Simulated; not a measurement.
The system is Gd2CCl2.

```
CELL_PARAMETERS angstrom
3.76330 0.00000 0.00000
-1.88165 3.25911 0.00000
0.00000 0.00000 9.45930
ATOMIC_POSITIONS crystal
Gd 0.66667 0.33333 0.64525
Gd 0.33333 0.66667 0.35475
Cl 0.66667 0.33333 0.16570
Cl 0.33333 0.66667 0.83430
C 0.00000 0.00000 0.50000
```

* Program: an electronic-structure code
* Task: relaxation of cell and atoms
* Functional: PBEsol
* Potentials or basis: built-in PAW
* Cutoff: 420 eV (not typed: the program's choice for these potentials)
* k mesh: 8 × 8 × 3
* Occupations: fermi-dirac, width 0.05 eV
* Spin: collinear spin, ferromagnetic start
* Starting moments: [7.0, 7.0, 0.0, 0.0, 0.0] μB
* Hubbard terms: Gd f U = 3 eV

At the start: volume 23.20 Å³/atom.

Task: Where does the relaxation end?

Result: It ends after 9 steps and the volume is 23.13 Å³/atom (-0.3 %); space group P-3m1 (No. 164, to 0.05 Å); moment 14.00 μB per cell.

The path:
| step | energy change (eV) | largest force (eV/Å) | volume (Å³) |
| --- | --- | --- | --- |
| 1 | 0.0000 | 0.4437 | 116.02 |
| 2 | -0.0456 | 0.1756 | 112.65 |
| 3 | -0.0495 | 0.0580 | 114.37 |
| 4 | -0.0500 | 0.0007 | 114.46 |
| 5 | -0.0501 | 0.0129 | 114.79 |
| 6 | -0.0501 | 0.0106 | 115.41 |
| 7 | -0.0500 | 0.0023 | 115.67 |
| 8 | -0.0500 | 0.0024 | 115.67 |
| 9 | -0.0500 | 0.0024 | 115.67 |

Final structure:
```cif
data_structure
_symmetry_space_group_name_H-M 'P 1'
_symmetry_Int_Tables_number 1
_cell_length_a 3.7236
_cell_length_b 3.7236
_cell_length_c 9.6330
_cell_angle_alpha 90.000
_cell_angle_beta 90.000
_cell_angle_gamma 120.000
_cell_volume 115.67
loop_
_atom_site_label
_atom_site_type_symbol
_atom_site_fract_x
_atom_site_fract_y
_atom_site_fract_z
_atom_site_occupancy
Gd1 Gd 0.66667 0.33333 0.64160 1
Gd2 Gd 0.33333 0.66667 0.35840 1
Cl1 Cl 0.66667 0.33333 0.17820 1
Cl2 Cl 0.33333 0.66667 0.82180 1
C1 C 0.00000 0.00000 0.50000 1
```

Caveat: the magnetic or orbital state may not be the lowest; the plane-wave basis is chosen anew once the cell has moved, so the energies of steps on either side of that aren't comparable; this functional lacks dispersion, which binds the layers, so the pressure and a relaxed spacing across them are unreliable; the PAW data sets come from PBE, with cores solved anew for the run's functional, which leaves a small shift of forces and pressure.

The PBEsol+U cell relaxation behind this (5 atoms in its input) took 2.2 min on 2 threads of AMD EPYC 7R43 (Zen 3), with a peak memory of 0.66 GiB. Command: `dft run input.yaml --threads 2 --pin off --max-ram 5632MiB --backend cpu --events-out ev --progress --plain --runs-dir out`. The host was shared, so the time is rough. The program was a development build.
